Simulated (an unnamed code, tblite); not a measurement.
**Fac-CrBr3(py)3 (C₁₅H₁₅Br₃CrN₃): spin-state energies by level**

Is the quartet the ground state of fac-CrBr3(py)3 (C₁₅H₁₅Br₃CrN₃)? Other spin states are computed and compared level by level.

Program: unnamed code, Gaussian basis. Level of theory: as each input shows. These are calculated values, not measurements.

Levels to be run: doublet, relaxed (GFN1-xTB, GFN2-xTB, PBE0-D4/def2-TZVP, PBE-D4/def2-TZVP, r2SCAN-D4/def2-TZVP, r2SCANh-D4/def2-TZVP, B3LYP-D4/def2-TZVP, BHLYP-D4/def2-TZVP, PBE+5HF/def2-SVP, PBE+10HF/def2-SVP, PBE+15HF/def2-SVP, PBE+35HF/def2-SVP, PBE+50HF/def2-SVP, HF/STO-3G, MP2/def2-SVP, RPA/def2-SVP); the quartet's energies come from earlier runs.

3 further runs of the same task are left out: 1 that didn't finish, 2 set aside as unsound or not needed.

### Step 1. The structure

The geometry is that of the quartet, from an earlier relaxation (PBE-D4/def2-SVP).

37 atoms, charge 0, spin multiplicity 4.

Atoms are counted from 1 here; the program's logs count them from 0.

Bond lengths: Cr1–Br2 2.438 Å, Cr1–N3 2.144 Å, Cr1–Br14 2.445 Å, Cr1–N15 2.181 Å, Cr1–Br26 2.446 Å, Cr1–N27 2.187 Å, N3–C4 1.351 Å, N3–C8 1.353 Å, C4–C5 1.399 Å, C4–H9 1.100 Å, C5–C6 1.403 Å, C5–H10 1.099 Å, C6–C7 1.402 Å, C6–H11 1.101 Å, C7–C8 1.400 Å, C7–H12 1.099 Å, C8–H13 1.100 Å, N15–C16 1.349 Å and more. Angles: Br2–Cr1–N3 174.4°, Br2–Cr1–Br14 95.1°, Br2–Cr1–N15 89.8°, Br2–Cr1–Br26 94.2°, Br2–Cr1–N27 90.2°, N3–Cr1–Br14 89.3°, N3–Cr1–N15 85.8°, N3–Cr1–Br26 89.0°, N3–Cr1–N27 86.7°, Br14–Cr1–N15 175.1°, Br14–Cr1–Br26 92.9°, Br14–Cr1–N27 85.9°, N15–Cr1–Br26 86.7°, N15–Cr1–N27 94.1°, Br26–Cr1–N27 175.5°, Cr1–N3–C4 121.9°, Cr1–N3–C8 119.2°, C4–N3–C8 118.8° and more.

Formally the metal is d3. No spin-orbit coupling is included.

### Step 2. Relaxing the doublet

Input file in.yaml:

```yaml
crystal:
  periodic: [false, false, false]
  atoms:
    - {symbol: Cr, position_ang: [0.923388, 1.082243, 1.152983]}
    - {symbol: Br, position_ang: [0.726038, 1.030583, 3.582865]}
    - {symbol: N, position_ang: [0.934216, 0.994472, -0.989010]}
    - {symbol: C, position_ang: [0.153828, 0.129473, -1.672194]}
    - {symbol: C, position_ang: [0.132702, 0.072425, -3.069842]}
    - {symbol: C, position_ang: [0.955299, 0.950168, -3.790937]}
    - {symbol: C, position_ang: [1.767690, 1.845027, -3.080955]}
    - {symbol: C, position_ang: [1.732382, 1.840056, -1.680977]}
    - {symbol: H, position_ang: [-0.475840, -0.540649, -1.068218]}
    - {symbol: H, position_ang: [-0.522843, -0.650601, -3.575801]}
    - {symbol: H, position_ang: [0.962471, 0.935696, -4.891594]}
    - {symbol: H, position_ang: [2.431115, 2.551887, -3.599249]}
    - {symbol: H, position_ang: [2.346018, 2.518233, -1.069711]}
    - {symbol: Br, position_ang: [3.367494, 1.126113, 1.134428]}
    - {symbol: N, position_ang: [-1.250943, 1.046008, 0.984198]}
    - {symbol: C, position_ang: [-2.037419, 0.360848, 1.840230]}
    - {symbol: C, position_ang: [-3.434966, 0.358082, 1.750541]}
    - {symbol: C, position_ang: [-4.052336, 1.107510, 0.741166]}
    - {symbol: C, position_ang: [-3.239014, 1.841615, -0.133268]}
    - {symbol: C, position_ang: [-1.850412, 1.789118, 0.024670]}
    - {symbol: H, position_ang: [-1.516121, -0.153351, 2.659824]}
    - {symbol: H, position_ang: [-4.021758, -0.216957, 2.481063]}
    - {symbol: H, position_ang: [-5.148781, 1.133719, 0.647759]}
    - {symbol: H, position_ang: [-3.668049, 2.467737, -0.928631]}
    - {symbol: H, position_ang: [-1.180427, 2.393284, -0.603068]}
    - {symbol: Br, position_ang: [0.753693, 3.518227, 1.010235]}
    - {symbol: N, position_ang: [1.120325, -1.095635, 1.115858]}
    - {symbol: C, position_ang: [1.918565, -1.664758, 0.182263]}
    - {symbol: C, position_ang: [2.144522, -3.043241, 0.118157]}
    - {symbol: C, position_ang: [1.537099, -3.878240, 1.066481]}
    - {symbol: C, position_ang: [0.734594, -3.289197, 2.051144]}
    - {symbol: C, position_ang: [0.559162, -1.899584, 2.043501]}
    - {symbol: H, position_ang: [2.424897, -0.973616, -0.505215]}
    - {symbol: H, position_ang: [2.807127, -3.445210, -0.661560]}
    - {symbol: H, position_ang: [1.703189, -4.966249, 1.049132]}
    - {symbol: H, position_ang: [0.255547, -3.889022, 2.838193]}
    - {symbol: H, position_ang: [0.007551, -1.386216, 2.845546]}
basis:
  gaussian: {orbitals: def2-SVP, fitting: {mean_field: def2-universal-jkfit}}
magnetization: {spin_polarized: true, initial_magnetization: 1}
hamiltonian: {xc: pbe, dispersion: d4}
scf: {lower_state_search: "off"}
output: {orbitals: {seedname: orbitals}}
relax: {f_tol: 0.03, max_steps: 70}
```

Launch:

```
$ dft run in.yaml --threads 2 --pin off --events-out ev --progress --plain --max-ram 32768MiB --backend cuda --devices 0, --max-vram 18GiB
```

Output:

```text
Functional definition: PBE
  name "PBE"
  cite "Perdew, Burke & Ernzerhof, Phys. Rev. Lett. 77, 3865 (1996) doi:10.1103/PhysRevLett.77.3865"
  parent pbe
  parameter kappa = 0.804
  parameter beta = 0.06672455060314922
  exchange = pbe_x(kappa = kappa, mu = beta*pi^2/3)
  correlation = pbe_c(beta = beta)
these checks for a lower state are left out or cut short: stability, starts, cluster_reference, orbital_swaps, neighbouring_geometries, increment
2688 factors; integrals over basis functions are off by at most 2.2e-1 eV
mean field evaluation 1: about -258614.8482 eV, gradient 1.7e2 eV
mean field evaluation 2: about -257271.9374 eV, gradient 5.7e2 eV
mean field evaluation 4: about -258328.6417 eV, gradient 2.6e2 eV
mean field evaluation 8: about -258727.1264 eV, gradient 4.2e0 eV
mean field evaluation 16: about -258728.0957 eV, gradient 1.5e-2 eV
mean field -258728.09571822 eV, -9508.0821454425 hartree, gradient 1.6e-6 eV, S^2 1.756172; 0 other end points of the search recorded, 0 dependent functions left out
the calculation of the forces begins
reference -258728.09580346 eV, -9508.0821485750 hartree; 128, 127 occupied and 326, 327 virtual orbitals, 2688 factors
relax step   1: F+E_penalty+E_count = -258730.02455469 eV  Δ(F+E_penalty+E_count) = +0.000e0 eV  max|allowed force component| = 2.434e-1 eV/Å  Δτ_max = 0.0000 Å  (97 SCF iters, accepted)
these checks for a lower state are left out or cut short: stability, starts, cluster_reference, orbital_swaps, neighbouring_geometries, increment
2688 factors; integrals over basis functions are off by at most 2.2e-1 eV
mean field evaluation 32: about -258728.0889 eV, gradient 3.4e-3 eV
mean field -258728.08885992 eV, -9508.0818934049 hartree, gradient 2.6e-6 eV, S^2 1.754779; 0 other end points of the search recorded, 0 dependent functions left out
the calculation of the forces begins
reference -258728.08894515 eV, -9508.0818965369 hartree; 128, 127 occupied and 326, 327 virtual orbitals, 2688 factors
relax step   2: F+E_penalty+E_count = -258730.03200338 eV  Δ(F+E_penalty+E_count) = -7.449e-3 eV  max|allowed force component| = 1.362e-1 eV/Å  Δτ_max = 0.0289 Å  (51 SCF iters, accepted)
these checks for a lower state are left out or cut short: stability, starts, cluster_reference, orbital_swaps, neighbouring_geometries, increment
2688 factors; integrals over basis functions are off by at most 2.2e-1 eV
mean field -258728.08984279 eV, -9508.0819295247 hartree, gradient 7.2e-6 eV, S^2 1.755047; 0 other end points of the search recorded, 0 dependent functions left out
the calculation of the forces begins
reference -258728.08992796 eV, -9508.0819326546 hartree; 128, 127 occupied and 326, 327 virtual orbitals, 2688 factors
relax step   3: F+E_penalty+E_count = -258730.03370340 eV  Δ(F+E_penalty+E_count) = -1.700e-3 eV  max|allowed force component| = 6.247e-2 eV/Å  Δτ_max = 0.0234 Å  (51 SCF iters, accepted)
these checks for a lower state are left out or cut short: stability, starts, cluster_reference, orbital_swaps, neighbouring_geometries, increment
2688 factors; integrals over basis functions are off by at most 2.1e-1 eV
mean field -258727.86728936 eV, -9508.0737508370 hartree, gradient 2.2e-6 eV, S^2 1.755091; 0 other end points of the search recorded, 0 dependent functions left out
the calculation of the forces begins
reference -258727.86737430 eV, -9508.0737539582 hartree; 128, 127 occupied and 326, 327 virtual orbitals, 2688 factors
relax step   4: F+E_penalty+E_count = -258729.81188819 eV  Δ(F+E_penalty+E_count) = +2.218e-1 eV  max|allowed force component| = 2.456e0 eV/Å  Δτ_max = 0.0417 Å  (56 SCF iters, rejected (line search))
these checks for a lower state are left out or cut short: stability, starts, cluster_reference, orbital_swaps, neighbouring_geometries, increment
2688 factors; integrals over basis functions are off by at most 2.2e-1 eV
mean field evaluation 64: about -258728.0898 eV, gradient 1.2e-3 eV
mean field -258728.08982496 eV, -9508.0819288693 hartree, gradient 2.1e-6 eV, S^2 1.755075; 0 other end points of the search recorded, 0 dependent functions left out
the calculation of the forces begins
reference -258728.08991012 eV, -9508.0819319988 hartree; 128, 127 occupied and 326, 327 virtual orbitals, 2688 factors
relax step   5: F+E_penalty+E_count = -258730.03421450 eV  Δ(F+E_penalty+E_count) = -5.111e-4 eV  max|allowed force component| = 3.749e-2 eV/Å  Δτ_max = 0.0098 Å  (39 SCF iters, accepted)
these checks for a lower state are left out or cut short: stability, starts, cluster_reference, orbital_swaps, neighbouring_geometries, increment
2688 factors; integrals over basis functions are off by at most 2.2e-1 eV
mean field -258728.08925715 eV, -9508.0819080027 hartree, gradient 3.2e-6 eV, S^2 1.754867; 0 other end points of the search recorded, 0 dependent functions left out
the calculation of the forces begins
reference -258728.08934229 eV, -9508.0819111313 hartree; 128, 127 occupied and 326, 327 virtual orbitals, 2688 factors
relax step   6: F+E_penalty+E_count = -258730.03483025 eV  Δ(F+E_penalty+E_count) = -6.157e-4 eV  max|allowed force component| = 2.220e-2 eV/Å  Δτ_max = 0.0321 Å  (44 SCF iters, accepted)
Total energy: -258730.03491538 eV, -9508.1534096239 hartree
Atom 0 at     0.928485     1.094126     1.158603 Å, force     0.008201     0.010633     0.018996 eV/Å
Atom 1 at     0.721123     1.048954     3.569604 Å, force    -0.003468     0.004620     0.000980 eV/Å
Atom 2 at     0.929976     1.000172    -0.961059 Å, force    -0.003264    -0.005418    -0.022202 eV/Å
Atom 3 at     0.148042     0.126463    -1.636416 Å, force     0.006245     0.008613     0.013306 eV/Å
Atom 4 at     0.121721     0.054680    -3.032648 Å, force    -0.000806    -0.001342    -0.001765 eV/Å
Atom 5 at     0.936966     0.926819    -3.768907 Å, force     0.002837     0.004382     0.004820 eV/Å
Atom 6 at     1.746798     1.833571    -3.070082 Å, force    -0.002906    -0.003292    -0.006303 eV/Å
Atom 7 at     1.719345     1.843094    -1.671001 Å, force    -0.001249    -0.003417     0.006901 eV/Å
Atom 8 at    -0.477844    -0.537943    -1.023340 Å, force    -0.004962    -0.006997    -0.004285 eV/Å
Atom 9 at    -0.533528    -0.676674    -3.527024 Å, force    -0.000303     0.000397     0.001942 eV/Å
Atom 10 at     0.940461     0.899953    -4.869146 Å, force     0.000208    -0.000631    -0.000178 eV/Å
Atom 11 at     2.405123     2.538134    -3.598095 Å, force    -0.000169     0.000322     0.000879 eV/Å
Atom 12 at     2.333707     2.532120    -1.073675 Å, force     0.001394     0.001611     0.000428 eV/Å
Atom 13 at     3.356055     1.136176     1.137782 Å, force     0.001532     0.001310    -0.005461 eV/Å
Atom 14 at    -1.218341     1.055817     0.985939 Å, force    -0.020876    -0.001995     0.000816 eV/Å
Atom 15 at    -2.010470     0.344908     1.819742 Å, force     0.010411     0.000399    -0.002988 eV/Å
Atom 16 at    -3.405815     0.325470     1.714231 Å, force    -0.003890    -0.000273    -0.002126 eV/Å
Atom 17 at    -4.024457     1.082668     0.710891 Å, force     0.004573     0.000714    -0.000545 eV/Å
Atom 18 at    -3.209048     1.841406    -0.140835 Å, force    -0.004609    -0.002263     0.002115 eV/Å
Atom 19 at    -1.822105     1.804763     0.029775 Å, force     0.006350    -0.003443     0.003919 eV/Å
Atom 20 at    -1.497124    -0.179286     2.636666 Å, force    -0.001188    -0.001947    -0.001416 eV/Å
Atom 21 at    -3.991734    -0.268617     2.430349 Å, force     0.003108     0.000173    -0.002219 eV/Å
Atom 22 at    -5.119917     1.095523     0.605716 Å, force     0.001414    -0.001060    -0.001671 eV/Å
Atom 23 at    -3.636483     2.475020    -0.931217 Å, force     0.001298     0.000539     0.001015 eV/Å
Atom 24 at    -1.155764     2.425526    -0.584615 Å, force    -0.000357     0.001519    -0.001860 eV/Å
Atom 25 at     0.767837     3.519371     1.018264 Å, force     0.006912    -0.001578     0.000177 eV/Å
Atom 26 at     1.123634    -1.072566     1.126720 Å, force    -0.002573    -0.010856    -0.002639 eV/Å
Atom 27 at     1.908475    -1.644933     0.181820 Å, force    -0.003009     0.005792     0.002591 eV/Å
Atom 28 at     2.116949    -3.025011     0.102660 Å, force    -0.000469    -0.001005    -0.000414 eV/Å
Atom 29 at     1.505513    -3.863379     1.045479 Å, force    -0.001913     0.001330     0.004014 eV/Å
Atom 30 at     0.721278    -3.272752     2.044105 Å, force     0.004138    -0.002381    -0.003682 eV/Å
Atom 31 at     0.563135    -1.881425     2.051898 Å, force    -0.001809    -0.002903    -0.001078 eV/Å
Atom 32 at     2.416809    -0.955703    -0.505178 Å, force     0.000929     0.001987    -0.003408 eV/Å
Atom 33 at     2.768977    -3.426711    -0.686209 Å, force    -0.000701     0.001409     0.000434 eV/Å
Atom 34 at     1.655251    -4.953365     1.013953 Å, force    -0.001574     0.001344    -0.000665 eV/Å
Atom 35 at     0.242074    -3.873914     2.830141 Å, force     0.000280     0.000917     0.001026 eV/Å
Atom 36 at     0.024899    -1.372456     2.865113 Å, force     0.000263     0.002790     0.000544 eV/Å
Dipole moment:    -1.282985    -1.580019    -1.610500 e Å
Checks for a lower state left out: stability, starts, cluster_reference, orbital_swaps, neighbouring_geometries, increment
```

It took 89 s on 1 × H100 (card shared with other runs) with 2 threads of AMD EPYC 7R13, shared host; peak host memory 0.95 GiB.

The steps of the relaxation: (the energy doesn't fall at every step)

```csv
step,energy from step 1 (eV),largest force component (eV/Å)
1,0.0000,0.2434
2,-0.0074,0.1362
3,-0.0091,0.0625
4,0.2127,2.4563
5,-0.0097,0.0375
6,-0.0103,0.0222
```

Close pairs (by a distance rule), those that changed most:

```csv
bond,before (Å),after (Å),change (Å)
Cr1–N15,2.181,2.154,-0.027
Cr1–N3,2.144,2.122,-0.022
Cr1–Br2,2.438,2.420,-0.018
Cr1–Br14,2.445,2.428,-0.017
Cr1–Br26,2.446,2.435,-0.011
Cr1–N27,2.187,2.176,-0.011
N15–C20,1.354,1.356,+0.003
N15–C16,1.349,1.352,+0.003
```

### Step 3. Doublet, first pass, PBE-D4/def2-SVP

start.molden holds the orbitals of an earlier run on this state, given as this run's starting guess.

Input file in.yaml:

```yaml
crystal:
  periodic: [false, false, false]
  atoms:
    - {symbol: Cr, position_ang: [0.928485, 1.094126, 1.158603]}
    - {symbol: Br, position_ang: [0.721123, 1.048954, 3.569604]}
    - {symbol: N, position_ang: [0.929976, 1.000172, -0.961059]}
    - {symbol: C, position_ang: [0.148042, 0.126463, -1.636416]}
    - {symbol: C, position_ang: [0.121721, 0.054680, -3.032648]}
    - {symbol: C, position_ang: [0.936966, 0.926819, -3.768907]}
    - {symbol: C, position_ang: [1.746798, 1.833571, -3.070082]}
    - {symbol: C, position_ang: [1.719345, 1.843094, -1.671001]}
    - {symbol: H, position_ang: [-0.477844, -0.537943, -1.023340]}
    - {symbol: H, position_ang: [-0.533528, -0.676674, -3.527024]}
    - {symbol: H, position_ang: [0.940461, 0.899953, -4.869146]}
    - {symbol: H, position_ang: [2.405123, 2.538134, -3.598095]}
    - {symbol: H, position_ang: [2.333707, 2.532120, -1.073675]}
    - {symbol: Br, position_ang: [3.356055, 1.136176, 1.137782]}
    - {symbol: N, position_ang: [-1.218341, 1.055817, 0.985939]}
    - {symbol: C, position_ang: [-2.010470, 0.344908, 1.819742]}
    - {symbol: C, position_ang: [-3.405815, 0.325470, 1.714231]}
    - {symbol: C, position_ang: [-4.024457, 1.082668, 0.710891]}
    - {symbol: C, position_ang: [-3.209048, 1.841406, -0.140835]}
    - {symbol: C, position_ang: [-1.822105, 1.804763, 0.029775]}
    - {symbol: H, position_ang: [-1.497124, -0.179286, 2.636666]}
    - {symbol: H, position_ang: [-3.991734, -0.268617, 2.430349]}
    - {symbol: H, position_ang: [-5.119917, 1.095523, 0.605716]}
    - {symbol: H, position_ang: [-3.636483, 2.475020, -0.931217]}
    - {symbol: H, position_ang: [-1.155764, 2.425526, -0.584615]}
    - {symbol: Br, position_ang: [0.767837, 3.519371, 1.018264]}
    - {symbol: N, position_ang: [1.123634, -1.072566, 1.126720]}
    - {symbol: C, position_ang: [1.908475, -1.644933, 0.181820]}
    - {symbol: C, position_ang: [2.116949, -3.025011, 0.102660]}
    - {symbol: C, position_ang: [1.505513, -3.863379, 1.045479]}
    - {symbol: C, position_ang: [0.721278, -3.272752, 2.044105]}
    - {symbol: C, position_ang: [0.563135, -1.881425, 2.051898]}
    - {symbol: H, position_ang: [2.416809, -0.955703, -0.505178]}
    - {symbol: H, position_ang: [2.768977, -3.426711, -0.686209]}
    - {symbol: H, position_ang: [1.655251, -4.953365, 1.013953]}
    - {symbol: H, position_ang: [0.242074, -3.873914, 2.830141]}
    - {symbol: H, position_ang: [0.024899, -1.372456, 2.865113]}
basis:
  gaussian: {orbitals: def2-SVP, fitting: {mean_field: def2-universal-jkfit}, initial_orbitals: start.molden}
magnetization: {spin_polarized: true, initial_magnetization: 1}
hamiltonian: {xc: pbe, dispersion: d4}
output: {orbitals: {seedname: orbitals}}
```

Launched as before.

Output (excerpt; [...] marks lines left out):

```text
Functional definition: PBE
  name "PBE"
  cite "Perdew, Burke & Ernzerhof, Phys. Rev. Lett. 77, 3865 (1996) doi:10.1103/PhysRevLett.77.3865"
  parent pbe
[...]
2688 factors; integrals over basis functions are off by at most 2.2e-1 eV
[...]
mean field -258728.08915930 eV, -9508.0819044066 hartree, gradient 1.9e-6 eV, S^2 1.754868; 6 other end points of the search recorded, 0 dependent functions left out
reference -258728.08924443 eV, -9508.0819075350 hartree; 128, 127 occupied and 326, 327 virtual orbitals, 2688 factors
Total energy: -258730.03481756 eV, -9508.1534060290 hartree
```

Wall time 1.7 min (1 × H100 (card shared with other runs) with 2 threads of AMD EPYC 7R13, shared host); peak host memory 1.4 GiB.

Report: HOMO -4.04 eV, LUMO -3.42 eV (over both spins); ⟨S²⟩ 1.755 (pure: 0.75). Doubts: spin contamination.

### Step 4. Doublet, GFN1-xTB

Tight binding, by tblite at 300 K electronic temperature and without a spin-polarisation term:

```python
tblite.interface.Calculator('GFN1-xTB', numbers, positions, charge=0, uhf=1).singlepoint()
```

Energy -1711.4753 eV.

### Step 5. Doublet, GFN2-xTB

Tight binding, by tblite at 300 K electronic temperature and without a spin-polarisation term:

```python
tblite.interface.Calculator('GFN2-xTB', numbers, positions, charge=0, uhf=1).singlepoint()
```

Energy -1713.5792 eV.

### Step 6. Doublet, PBE0-D4/def2-TZVP

Changes to in.yaml since step 3:

```diff
@@ -41,5 +41,6 @@
 basis:
-  gaussian: {orbitals: def2-SVP, fitting: {mean_field: def2-universal-jkfit}, initial_orbitals: start.molden}
+  gaussian: {orbitals: def2-TZVP, fitting: {mean_field: def2-universal-jkfit}, initial_orbitals: start.molden}
 magnetization: {spin_polarized: true, initial_magnetization: 1}
-hamiltonian: {xc: pbe, dispersion: d4}
+hamiltonian: {xc: pbe0, dispersion: d4}
+scf: {omitted_lower_state_checks: [starts]}
 output: {orbitals: {seedname: orbitals}}
```

Launched as before.

Output (excerpt; [...] marks lines left out):

```text
Functional definition: PBE0
  name "PBE0"
  cite "Adamo & Barone, J. Chem. Phys. 110, 6158 (1999) doi:10.1063/1.478522"
  cite "Perdew, Burke & Ernzerhof, Phys. Rev. Lett. 77, 3865 (1996) doi:10.1103/PhysRevLett.77.3865"
  parent pbe
[...]
2688 factors; integrals over basis functions are off by at most 3.9e-1 eV
[...]
mean field -258787.51068836 eV, -9510.2656053223 hartree, gradient 7.9e-6 eV, S^2 1.762077; 0 other end points of the search recorded, 0 dependent functions left out
reference -258787.51074490 eV, -9510.2656074000 hartree; 128, 127 occupied and 709, 710 virtual orbitals, 2688 factors
Total energy: -258789.22410258 eV, -9510.3285721337 hartree
Checks for a lower state left out: starts
```

It took 44 s on 1 × H100 (card shared with other runs) with 2 threads of AMD EPYC 7R13, shared host; peak host memory 1.5 GiB.

From the report: HOMO -6.06 eV, LUMO -2.33 eV (over both spins); ⟨S²⟩ 1.762 (pure: 0.75). Doubts: spin contamination.

### Step 7. Doublet, PBE-D4/def2-TZVP

Changes to in.yaml since step 6:

```diff
@@ -43,3 +43,3 @@
 magnetization: {spin_polarized: true, initial_magnetization: 1}
-hamiltonian: {xc: pbe0, dispersion: d4}
+hamiltonian: {xc: pbe, dispersion: d4}
 scf: {omitted_lower_state_checks: [starts]}
```

Launched as before.

Output:

```text
Functional definition: PBE
  name "PBE"
  cite "Perdew, Burke & Ernzerhof, Phys. Rev. Lett. 77, 3865 (1996) doi:10.1103/PhysRevLett.77.3865"
  parent pbe
  parameter kappa = 0.804
  parameter beta = 0.06672455060314922
  exchange = pbe_x(kappa = kappa, mu = beta*pi^2/3)
  correlation = pbe_c(beta = beta)
these checks for a lower state are left out or cut short: starts
2688 factors; integrals over basis functions are off by at most 3.9e-1 eV
mean field evaluation 1: about -258778.2451 eV, gradient 1.6e1 eV
mean field evaluation 2: about -258778.9247 eV, gradient 9.7e-1 eV
mean field evaluation 4: about -258778.9749 eV, gradient 5.9e-1 eV
mean field evaluation 8: about -258778.9786 eV, gradient 4.3e-3 eV
mean field evaluation 16: about -258778.9786 eV, gradient 6.9e-5 eV
mean field -258778.97864069 eV, -9509.9520583536 hartree, gradient 3.9e-6 eV, S^2 1.753815; 0 other end points of the search recorded, 0 dependent functions left out
reference -258778.97871765 eV, -9509.9520611820 hartree; 128, 127 occupied and 709, 710 virtual orbitals, 2688 factors
Total energy: -258780.92429079 eV, -9510.0235596760 hartree
Checks for a lower state left out: starts
```

It took 36 s on 1 × H100 (card shared with other runs) with 2 threads of AMD EPYC 7R13, shared host; peak host memory 1.5 GiB.

HOMO -4.19 eV, LUMO -3.56 eV (over both spins); ⟨S²⟩ 1.754 (pure: 0.75). Doubts: spin contamination.

[end of part 1 of 2]
